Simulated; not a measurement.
# CsKICl (P4/mmm): how far a G0W0 gap depends on its settings

Aim: test how the G0W0 gap of CsKICl, database structure moves with the number of bands, the screening cutoff and the other choices.

The runs shown are made with an electronic-structure code. G0W0, plane waves. Spin-unpolarised throughout; all numbers are computed.

## 1. The system as given

The cell was relaxed beforehand with r2SCAN.

It is tetragonal, P4/mmm (No. 123); conventional cell a = 4.947 Å, c = 7.435 Å, 45.49 Å³ an atom. Near K stand 4 I at 3.50 Å and 2 Cl at 3.72 Å; near Cs stand 4 Cl at 3.50 Å and 2 I at 3.72 Å; near I stand 4 K at 3.50 Å and 2 Cs at 3.72 Å; near Cl stand 4 Cs at 3.50 Å and 2 K at 3.72 Å.

The structure in full:

```cif
data_structure
_symmetry_space_group_name_H-M 'P4/mmm'
_symmetry_Int_Tables_number 123
_cell_length_a 4.9472
_cell_length_b 4.9472
_cell_length_c 7.4348
_cell_angle_alpha 90.000
_cell_angle_beta 90.000
_cell_angle_gamma 90.000
_cell_volume 181.96
loop_
_atom_site_label
_atom_site_type_symbol
_atom_site_symmetry_multiplicity
_atom_site_Wyckoff_symbol
_atom_site_fract_x
_atom_site_fract_y
_atom_site_fract_z
_atom_site_occupancy
K1 K 1 a 0.00000 0.00000 0.00000 1
Cs1 Cs 1 d 0.50000 0.50000 0.50000 1
I1 I 1 c 0.50000 0.50000 0.00000 1
Cl1 Cl 1 b 0.00000 0.00000 0.50000 1
```

## 2. 295 empty bands, 80 eV

input.yaml reads:

```yaml
crystal:
  lattice:
    - [4.9471731946, 0.0, 0.0]
    - [0.0, 4.9471731946, 0.0]
    - [0.0, 0.0, 7.434759909]
  atoms:
    - { symbol: K, position: [0.0, 0.0, 0.0] }
    - { symbol: Cs, position: [0.5, 0.5, 0.5] }
    - { symbol: I, position: [0.5, 0.5, 0.0] }
    - { symbol: Cl, position: [0.0, 0.0, 0.5] }
kpoints:
  mp_grid: { grid: [4, 4, 2] }
hamiltonian:
  xc: r2scan
scf:
  occupations: { method: fixed }
gw:
  n_empty_bands: 295
  ecut_chi: 80
  qp_bands: [v2, c2]
  qp_kpoints: band_edges
  screening: { model: contour_deformation }
```

Run with:

```console
$ dft run input.yaml --threads 2 --pin off --max-ram 3686MiB --backend cpu --events-out ev --progress --plain --runs-dir out
```

Standard output, shortened:

```text
Warning: RAYON_NUM_THREADS=2 ignored (pool sized by the plan → 2); use --threads N
[...]
Pseudopotentials: kind: paw
Pseudopotential: K, paw, valence charge 9, recommended cutoff 500 eV (meta_gga), K.paw
Pseudopotential: Cs, paw, valence charge 9, recommended cutoff 500 eV (meta_gga), Cs.paw
Pseudopotential: I, paw, valence charge 17, recommended cutoff 500 eV (meta_gga), I.paw
Pseudopotential: Cl, paw, valence charge 7, recommended cutoff 500 eV (meta_gga), Cl.paw
Functional definition: r2SCAN
[...]
Crystal: 4 atoms, lattice volume = 181.962 Å³
Basis set: ecut = 500 eV, 4655 PW (Γ), exchange–correlation on 160×160×240 points (64 copies of the dense FFT grid, shifted against one another)
Bands: 26, of which v1, the nominal top of the filled ones, is band 21 counted from 1 (20 counted from 0)
Symmetry: 16 space group operations
Space group: P4/mmm (ITA 123), of the structure as read, at distance tolerance 5.7e-5 Å
k-points: 12 of 32
[...]
SCF iter   1: F=—  HF=-15847.640680 eV  |F-HF|=—  |Δ(HF+E_count)|=         —  Δρ=2.91e-3  dr2=1.20e-2  dr2_τ=1.68e-3  ethr=1.77e-3  ⟨swp⟩=5.6  Hψ=1345  notcnv=0  defer=33
[...]
SCF iter   6: F=-15847.674200 eV  HF=-15847.674200 eV  |F-HF|=4.78e-8  |Δ(HF+E_count)|=   9.06e-7  Δρ=3.75e-6  dr2=3.92e-8  dr2_τ=1.55e-9  ethr=2.38e-10  ⟨swp⟩=14.4  Hψ=1715  notcnv=0
[...]
NSCF: frozen V_eff on 12 k-points
G₀W₀ screening: q 1/12
G₀W₀ screening: q 2/12 (q-point 3)
G₀W₀ screening: q 3/12 (q-point 4)
[...]
     7    21      0.8953   -20.4288     2.5782   -16.4020  0.8008    -0.5820    -0.5533  root
     7    22      7.8970    -3.8805    -2.8102    -7.3437  0.8603     8.5539     8.5500  root
     7    23      7.9346    -4.7557    -2.8944    -8.3728  0.8557     8.6623     8.6573  root
     8    20      0.7621   -20.1615     2.5919   -16.0989  0.7993    -0.7391    -0.7087  root
     8    21      1.1389   -17.3784     1.5412   -14.4170  0.8250    -0.3039    -0.2813  root
     8    22      7.0204    -3.4683    -2.7100    -6.9658  0.8643     7.8131     7.8078  root
     8    23      7.3548    -3.2771    -2.7803    -6.8792  0.8642     8.1825     8.1765  root
     9    20      0.7500   -20.2002     2.6094   -16.1171  0.7991    -0.7544    -0.7237  root
     9    21      0.7749   -18.5285     2.1051   -14.9582  0.8097    -0.7185    -0.6903  root
     9    22      7.7884    -3.3413    -2.7633    -6.8298  0.8622     8.5183     8.5135  root
     9    23      8.2024    -3.7375    -2.8640    -7.3425  0.8593     8.9487     8.9433  root
    10    20      0.9413   -20.4199     2.5236   -16.4569  0.8022    -0.5258    -0.4980  root
    10    21      1.1978   -17.5031     1.5351   -14.5571  0.8250    -0.2353    -0.2131  root
    10    22      6.6934    -3.0748    -2.6919    -6.5430  0.8675     7.4746     7.4697  root
    10    23      6.6934    -3.0748    -2.6919    -6.5430  0.8675     7.4746     7.4697  root
    11    20      0.9154   -20.5034     2.5619   -16.4954  0.8017    -0.5589    -0.5305  root
    11    21      0.9154   -20.5034     2.5619   -16.4954  0.8017    -0.5589    -0.5305  root
    11    22      7.9067    -3.4306    -2.8217    -7.1409  0.8602     8.8028     8.7953  root
    11    23      7.9067    -3.4306    -2.8217    -7.1409  0.8602     8.8028     8.7953  root
```

It took 2.7 min on 2 threads of Arm Neoverse V1, shared host; peak memory 1.3 GiB.

On its 4×4×2 mesh the gap goes from 4.71 eV (r2SCAN) to 6.60 eV, a shift of +1.89 eV, with 295 empty bands and a screening cutoff of 80 eV. The renormalisation factors Z of the two edge bands lie between 0.80 and 0.87.

## 3. 684 empty bands, 140 eV

Edit input.yaml of step 2 so:

```diff
@@ -17,4 +17,4 @@
 gw:
-  n_empty_bands: 295
-  ecut_chi: 80
+  n_empty_bands: 684
+  ecut_chi: 140
   qp_bands: [v2, c2]
```

Run with:

```console
$ dft run input.yaml --threads 2 --pin off --max-ram 3686MiB --backend cpu --events-out ev --progress --plain --runs-dir out
```

Standard output:

```text
Warning: RAYON_NUM_THREADS=2 ignored (pool sized by the plan → 2); use --threads N
Engine: dft, aarch64-unknown-linux-gnu
[... 6 set-up lines as earlier in the session ...]
  parameter k0 = 0.174
  parameter k1 = 0.065
  parameter a1 = 4.9479
  exchange = r2scan_x(k0 = k0, k1 = k1, a1 = a1)
  correlation = r2scan_c
Crystal: 4 atoms, lattice volume = 181.962 Å³
Basis set: ecut = 500 eV, 4655 PW (Γ), exchange–correlation on 160×160×240 points (64 copies of the dense FFT grid, shifted against one another)
Bands: 26, of which v1, the nominal top of the filled ones, is band 21 counted from 1 (20 counted from 0)
[... 2 set-up lines as earlier in the session ...]
k-points: 12 of 32
Non-local potential: K, projectors of the file, l = 0: 3, l = 1: 2, l = 2: 2
Non-local potential: Cs, projectors of the file, l = 0: 3, l = 1: 2, l = 2: 2, l = 3: 2
Non-local potential: I, projectors of the file, l = 0: 2, l = 1: 2, l = 2: 2, l = 3: 2
Non-local potential: Cl, projectors of the file, l = 0: 2, l = 1: 2, l = 2: 2
PAW form: soft (Blöchl's): semilocal exchange-correlation on the pseudo side does not see the compensation charge
PAW frozen core: K, regenerated for the run's functional (the file was generated under x = pbe(κ = 0.804, μ = 0.2195149727645171), c = pbe(β = 0.06672455060314922))
PAW frozen core: Cs, regenerated for the run's functional (the file was generated under x = pbe(κ = 0.804, μ = 0.2195149727645171), c = pbe(β = 0.06672455060314922))
PAW frozen core: I, regenerated for the run's functional (the file was generated under x = pbe(κ = 0.804, μ = 0.2195149727645171), c = pbe(β = 0.06672455060314922))
PAW frozen core: Cl, regenerated for the run's functional (the file was generated under x = pbe(κ = 0.804, μ = 0.2195149727645171), c = pbe(β = 0.06672455060314922))
PAW one-centre angular grid: K, 302 points (default); XC on 160 Gauss nodes
PAW one-centre angular grid: Cs, 302 points (default); XC on 160 Gauss nodes
PAW one-centre angular grid: I, 590 points (default); XC on 160 Gauss nodes
PAW one-centre angular grid: Cl, 302 points (default); XC on 160 Gauss nodes
Initial density: superposition of atomic densities (neutral atoms: chi_scale 0, normalization atom), corrected by the library's trained network
Initial wavefunctions: pseudopotential atomic-orbital guess
Functional: x = r2scan, c = r2scan; τ floored in thin density (d = 2e-4 eV/Å³)
SCF iter   1: F=—  HF=-15847.640680 eV  |F-HF|=—  |Δ(HF+E_count)|=         —  Δρ=2.91e-3  dr2=1.20e-2  dr2_τ=1.68e-3  ethr=1.77e-3  ⟨swp⟩=5.6  Hψ=1345  notcnv=0  defer=33
preconditioner: auto → Resta (q_TF=auto, 2.137 Å⁻¹)  ε∞=2.3  [insulator: Δε(μ)=4.796 eV  Ē_g=12.870 eV  n_scr=36 (ndim 8)  ℏωp=14.6 eV  f_vac=0.161  ε∞_Penn≈2.3]
SCF iter   2: F=—  HF=-15847.674285 eV  |F-HF|=—  |Δ(HF+E_count)|=   3.36e-2  Δρ=1.38e-3  dr2=2.39e-3  dr2_τ=1.38e-4  ethr=2.87e-5  ⟨swp⟩=4.0  Hψ=676  notcnv=0  defer=36
SCF iter   3: F=—  HF=-15847.674139 eV  |F-HF|=—  |Δ(HF+E_count)|=   1.45e-4  Δρ=2.74e-4  dr2=1.10e-4  dr2_τ=2.05e-5  ethr=5.68e-6  ⟨swp⟩=2.7  Hψ=588  notcnv=0  defer=36
SCF iter   4: F=—  HF=-15847.674194 eV  |F-HF|=—  |Δ(HF+E_count)|=   5.49e-5  Δρ=8.57e-5  dr2=1.57e-5  dr2_τ=6.89e-7  ethr=2.61e-7  ⟨swp⟩=2.1  Hψ=525  notcnv=0  defer=36
SCF iter   5: F=—  HF=-15847.674199 eV  |F-HF|=—  |Δ(HF+E_count)|=   5.29e-6  Δρ=1.83e-5  dr2=9.78e-7  dr2_τ=3.88e-8  ethr=3.73e-8  ⟨swp⟩=2.2  Hψ=516  notcnv=0  defer=33
SCF iter   6: F=-15847.674200 eV  HF=-15847.674200 eV  |F-HF|=4.78e-8  |Δ(HF+E_count)|=   9.06e-7  Δρ=3.75e-6  dr2=3.92e-8  dr2_τ=1.55e-9  ethr=2.38e-10  ⟨swp⟩=14.4  Hψ=1715  notcnv=0
SCF 1 converged in 6 iterations: F = -15847.674200 eV  dr2 = 3.92e-8
NSCF: frozen V_eff on 12 k-points
G₀W₀ screening: q 1/12
G₀W₀ screening: q 2/12 (q-point 3)
G₀W₀ screening: q 3/12 (q-point 4)
G₀W₀ screening: q 4/12 (q-point 7)
G₀W₀ screening: q 5/12 (q-point 8)
G₀W₀ screening: q 6/12 (q-point 9)
G₀W₀ screening: q 7/12 (q-point 10)
G₀W₀ screening: q 8/12 (q-point 5)
G₀W₀ screening: q 9/12 (q-point 6)
G₀W₀ screening: q 10/12 (q-point 2)
G₀W₀ screening: q 11/12
G₀W₀ screening: q 12/12
G₀W₀ self-energy: k 1/12
G₀W₀ self-energy: k 2/12
G₀W₀ self-energy: k 3/12
G₀W₀ self-energy: k 4/12
G₀W₀ self-energy: k 5/12
G₀W₀ self-energy: k 6/12
G₀W₀ self-energy: k 7/12
G₀W₀ self-energy: k 8/12
G₀W₀ self-energy: k 9/12
G₀W₀ self-energy: k 10/12
G₀W₀ self-energy: k 11/12
G₀W₀ self-energy: k 12/12
SCF converged after 6 iterations
Free energy (F): -15847.674200 eV
Harris-Foulkes:  -15847.674200 eV  (|F-HF|=4.78e-8)
Internal energy: -15847.674200 eV  (E = F + TS)
E sigma→0 (E₀):  -15847.674200 eV
Fermi energy:    1.197774 eV
--- Per-component energies (eV) ---
  E_band       = -648.669182
  E_kinetic    = 746.448917
  E_local      = -3669.940202  (includes V_loc(G=0)·N_el)
  E_nonlocal   = -19.935469
  E_hartree    = 1665.432862
  E_xc         = -522.617190
  E_vxc        = -600.470535  (∫ρ·V_xc dr)
  E_paw        = -11387.288010  (= ΣΔE_a)
  E_vpaw       = -469.380499  (= ΣTr[D̂ρ^β])
  E_aug_tail   = -0.000005  (compensation charges beyond the density's cutoff)
  E_vtau       = 33.741906  (kinetic-family band-sum trace: ∫τ·v_τ [+ j·A + Jᵃ·Aᵃ] dr)
  E_ewald      = -2659.565445
  E_core_change = -0.209660  (= ΣΔE_core)
  E_smearing   = -0.000000  (= −TS)
  E_closure    = 0.000000  (closes the sum)
  Σ components = -15847.674200   (vs F -15847.674200, Δ=0.00e0)
--- Band table (eV; the first three rows and the last of 12) ---
  k-point 0: bands = ["-42.3282", "-42.3240", "-42.3106", "-42.3106", "-42.3099", "-28.4787", "-18.5886", "-11.4993", "-11.1961", "-11.1932", "-11.1932", "-9.4884", "-5.2682", "-5.0302", "-5.0302", "0.5697", "0.9027", "0.9027", "1.0700", "1.0700", "1.1122", "5.9078", "6.7731", "8.1499", "8.4188", "8.4188"]
  k-point 1: bands = ["-42.3282", "-42.3240", "-42.3106", "-42.3106", "-42.3099", "-28.4787", "-18.5882", "-11.5352", "-11.1932", "-11.1932", "-11.1553", "-9.5261", "-5.0893", "-5.0288", "-5.0288", "0.5154", "0.5719", "0.9131", "0.9131", "1.0324", "1.0324", "6.8453", "7.2060", "7.3764", "7.4069", "9.5313"]
  k-point 2: bands = ["-42.3282", "-42.3240", "-42.3106", "-42.3106", "-42.3099", "-28.4783", "-18.5820", "-11.5198", "-11.2477", "-11.1948", "-11.1891", "-9.3977", "-5.2533", "-5.0278", "-4.9952", "0.5682", "0.5826", "0.6493", "0.7432", "0.9843", "1.0989", "6.6555", "7.5528", "7.8113", "8.7265", "8.8022"]
  k-point 11: bands = ["-42.3282", "-42.3239", "-42.3106", "-42.3106", "-42.3098", "-28.4771", "-18.5656", "-11.5380", "-11.2183", "-11.2183", "-11.1523", "-9.4391", "-5.2378", "-5.2378", "-5.0442", "0.4749", "0.4749", "0.6078", "0.7231", "0.9154", "0.9154", "7.9067", "7.9067", "8.1453", "8.1453", "8.2576"]
--- G₀W₀: contour deformation, 6 samples at zero and on the imaginary axis and 1 off it, 32 q-points, 684 empty bands' worth ---
  eigenvalues of the whole cell's RPA ε∞ on this k-mesh (on a slab, of 1 + 4πα/V) = 2.2377, 2.2377, 2.2997; static W/v taken at q = 0 is 0.441562
  bands read: the sum over 705 bands ends inside a degenerate multiplet in 1 slot, whose members it reads at an even weight; the widest, k=1: bands 705 to 706 (counted from 1) at 1/2 each
  gw.qp_kpoints: band_edges: 12 of 12 stored k-points solved, in 1 pass; an edge of the gap read off the rows below is read off those points alone
    ik  band        ε_KS         Σx   Σc(E_QP)       V_xc       Z   E_QP_lin       E_QP  E_QP is
     0    20      1.0700   -17.4512     1.3474   -14.4689  0.8205    -0.5959    -0.5648  root
     0    21      1.1122   -17.8133     1.4661   -14.6917  0.8181    -0.5763    -0.5432  root
     0    22      5.9078    -3.6853    -2.8083    -6.8999  0.8691     6.3153     6.3140  root
     0    23      6.7731    -3.2478    -2.7833    -6.7882  0.8659     7.5348     7.5301  root
     1    20      1.0324   -17.0910     1.2652   -14.1874  0.8228    -0.6368    -0.6059  root
     1    21      1.0324   -17.0910     1.2652   -14.1874  0.8228    -0.6368    -0.6059  root
     1    22      6.8453    -4.4978    -2.9087    -7.8893  0.8611     7.3300     7.3281  root
     1    23      7.2060    -3.4143    -2.8514    -7.1110  0.8620     8.0574     8.0513  root
     2    20      0.9843   -17.0742     1.2917   -14.1453  0.8218    -0.6842    -0.6528  root
     2    21      1.0989   -17.5661     1.3959   -14.5100  0.8204    -0.5941    -0.5612  root
     2    22      6.6555    -4.0508    -2.8469    -7.3722  0.8645     7.1319     7.1301  root
     2    23      7.5528    -3.6829    -2.8947    -7.3368  0.8614     8.3171     8.3120  root
     3    20      0.7769   -18.4034     1.8516   -14.8836  0.8067    -0.9291    -0.8913  root
     3    21      0.9579   -16.9545     1.2768   -14.0383  0.8222    -0.7130    -0.6816  root
     3    22      7.3603    -4.0027    -2.8945    -7.4665  0.8605     7.9325     7.9296  root
     3    23      7.7101    -3.7036    -2.8673    -7.1252  0.8620     8.2672     8.2644  root
     4    20      0.9070   -16.8883     1.2879   -13.9604  0.8217    -0.7649    -0.7329  root
     4    21      1.0836   -17.2752     1.3126   -14.2970  0.8232    -0.6145    -0.5819  root
     4    22      7.4377    -4.0226    -2.8152    -7.5296  0.8588     8.1338     8.1296  root
     4    23      7.6311    -4.1727    -2.9049    -7.6323  0.8590     8.1886     8.1859  root
     5    20      0.7074   -19.1461     2.1468   -15.3175  0.7988    -1.0155    -0.9744  root
     5    21      0.8858   -16.8290     1.2892   -13.8983  0.8216    -0.7877    -0.7556  root
     5    22      7.7196    -3.2878    -2.7796    -6.6176  0.8628     8.2725     8.2698  root
     5    23      7.8436    -3.4606    -2.8540    -6.8380  0.8613     8.3695     8.3671  root
     6    20      0.9296   -20.0101     2.1953   -16.1372  0.7999    -0.7868    -0.7480  root
     6    21      1.1195   -17.4876     1.3524   -14.4753  0.8217    -0.5728    -0.5403  root
     6    22      7.1706    -4.1084    -2.9214    -7.5508  0.8628     7.6939     7.6916  root
     6    23      7.3286    -3.2097    -2.8467    -6.8228  0.8644     8.1001     8.0950  root
     7    20      0.7580   -18.5849     1.9230   -14.9916  0.8046    -0.9509    -0.9123  root
     7    21      0.8953   -20.4288     2.3375   -16.4020  0.7970    -0.8343    -0.7940  root
     7    22      7.8970    -3.8805    -2.8945    -7.3437  0.8595     8.4687     8.4657  root
     7    23      7.9346    -4.7557    -3.0094    -8.3728  0.8546     8.5458     8.5423  root
     8    20      0.7621   -20.1615     2.3596   -16.0989  0.7956    -0.9833    -0.9410  root
     8    21      1.1389   -17.3784     1.3015   -14.4170  0.8233    -0.5529    -0.5209  root
     8    22      7.0204    -3.4683    -2.7806    -6.9658  0.8637     7.7416     7.7372  root
     8    23      7.3548    -3.2771    -2.8504    -6.8792  0.8637     8.1113     8.1064  root
     9    20      0.7500   -20.2002     2.3771   -16.1171  0.7954    -0.9985    -0.9559  root
     9    21      0.7749   -18.5285     1.8795   -14.9582  0.8071    -0.9548    -0.9160  root
     9    22      7.7884    -3.3413    -2.8320    -6.8298  0.8616     8.4488     8.4448  root
     9    23      8.2024    -3.7375    -2.9587    -7.3425  0.8586     8.8527     8.8487  root
    10    20      0.9413   -20.4199     2.2794   -16.4569  0.7985    -0.7816    -0.7423  root
    10    21      1.1978   -17.5031     1.2916   -14.5571  0.8233    -0.4881    -0.4566  root
    10    22      6.6934    -3.0748    -2.7518    -6.5430  0.8671     7.4139     7.4097  root
    10    23      6.6934    -3.0748    -2.7518    -6.5430  0.8671     7.4139     7.4097  root
    11    20      0.9154   -20.5034     2.3181   -16.4954  0.7979    -0.8143    -0.7744  root
    11    21      0.9154   -20.5034     2.3181   -16.4954  0.7979    -0.8143    -0.7744  root
    11    22      7.9067    -3.4306    -2.8954    -7.1409  0.8596     8.7279     8.7216  root
    11    23      7.9067    -3.4306    -2.8954    -7.1409  0.8596     8.7279     8.7216  root
```

Run time: 15 min. Hardware: 2 threads of Arm Neoverse V1, shared host; peak memory 2.7 GiB.

On its 4×4×2 mesh the gap goes from 4.71 eV (r2SCAN) to 6.77 eV, a shift of +2.06 eV, with 684 empty bands and a screening cutoff of 140 eV. The renormalisation factors Z of the two edge bands lie between 0.80 and 0.87.

## 4. 1257 empty bands, 210 eV

Edit input.yaml of step 3 so:

```diff
@@ -17,4 +17,4 @@
 gw:
-  n_empty_bands: 684
-  ecut_chi: 140
+  n_empty_bands: 1257
+  ecut_chi: 210
   qp_bands: [v2, c2]
```

Run with:

```console
$ dft run input.yaml --threads 2 --pin off --max-ram 3686MiB --backend cpu --events-out ev --progress --plain --runs-dir out
```

Standard output:

```text
Warning: RAYON_NUM_THREADS=2 ignored (pool sized by the plan → 2); use --threads N
[... 12 set-up lines as earlier in the session ...]
Crystal: 4 atoms, lattice volume = 181.962 Å³
Basis set: ecut = 500 eV, 4655 PW (Γ), exchange–correlation on 160×160×240 points (64 copies of the dense FFT grid, shifted against one another)
Bands: 26, of which v1, the nominal top of the filled ones, is band 21 counted from 1 (20 counted from 0)
[... 2 set-up lines as earlier in the session ...]
k-points: 12 of 32
[... 16 set-up lines as earlier in the session ...]
SCF iter   1: F=—  HF=-15847.640680 eV  |F-HF|=—  |Δ(HF+E_count)|=         —  Δρ=2.91e-3  dr2=1.20e-2  dr2_τ=1.68e-3  ethr=1.77e-3  ⟨swp⟩=5.6  Hψ=1345  notcnv=0  defer=33
preconditioner: auto → Resta (q_TF=auto, 2.137 Å⁻¹)  ε∞=2.3  [insulator: Δε(μ)=4.796 eV  Ē_g=12.870 eV  n_scr=36 (ndim 8)  ℏωp=14.6 eV  f_vac=0.161  ε∞_Penn≈2.3]
SCF iter   2: F=—  HF=-15847.674285 eV  |F-HF|=—  |Δ(HF+E_count)|=   3.36e-2  Δρ=1.38e-3  dr2=2.39e-3  dr2_τ=1.38e-4  ethr=2.87e-5  ⟨swp⟩=4.0  Hψ=676  notcnv=0  defer=36
SCF iter   3: F=—  HF=-15847.674139 eV  |F-HF|=—  |Δ(HF+E_count)|=   1.45e-4  Δρ=2.74e-4  dr2=1.10e-4  dr2_τ=2.05e-5  ethr=5.68e-6  ⟨swp⟩=2.7  Hψ=588  notcnv=0  defer=36
SCF iter   4: F=—  HF=-15847.674194 eV  |F-HF|=—  |Δ(HF+E_count)|=   5.49e-5  Δρ=8.57e-5  dr2=1.57e-5  dr2_τ=6.89e-7  ethr=2.61e-7  ⟨swp⟩=2.1  Hψ=525  notcnv=0  defer=36
SCF iter   5: F=—  HF=-15847.674199 eV  |F-HF|=—  |Δ(HF+E_count)|=   5.29e-6  Δρ=1.83e-5  dr2=9.78e-7  dr2_τ=3.88e-8  ethr=3.73e-8  ⟨swp⟩=2.2  Hψ=516  notcnv=0  defer=33
SCF iter   6: F=-15847.674200 eV  HF=-15847.674200 eV  |F-HF|=4.78e-8  |Δ(HF+E_count)|=   9.06e-7  Δρ=3.75e-6  dr2=3.92e-8  dr2_τ=1.55e-9  ethr=2.38e-10  ⟨swp⟩=14.4  Hψ=1715  notcnv=0
SCF 1 converged in 6 iterations: F = -15847.674200 eV  dr2 = 3.92e-8
NSCF: frozen V_eff on 12 k-points
G₀W₀ screening: q 1/12
G₀W₀ screening: q 2/12 (q-point 3)
G₀W₀ screening: q 3/12 (q-point 4)
G₀W₀ screening: q 4/12 (q-point 7)
```

It took 31 min on 2 threads of Arm Neoverse V1, shared host.

The run was cut off at its time limit, and its values are not used.

(Part 1 of 2 ends here.)
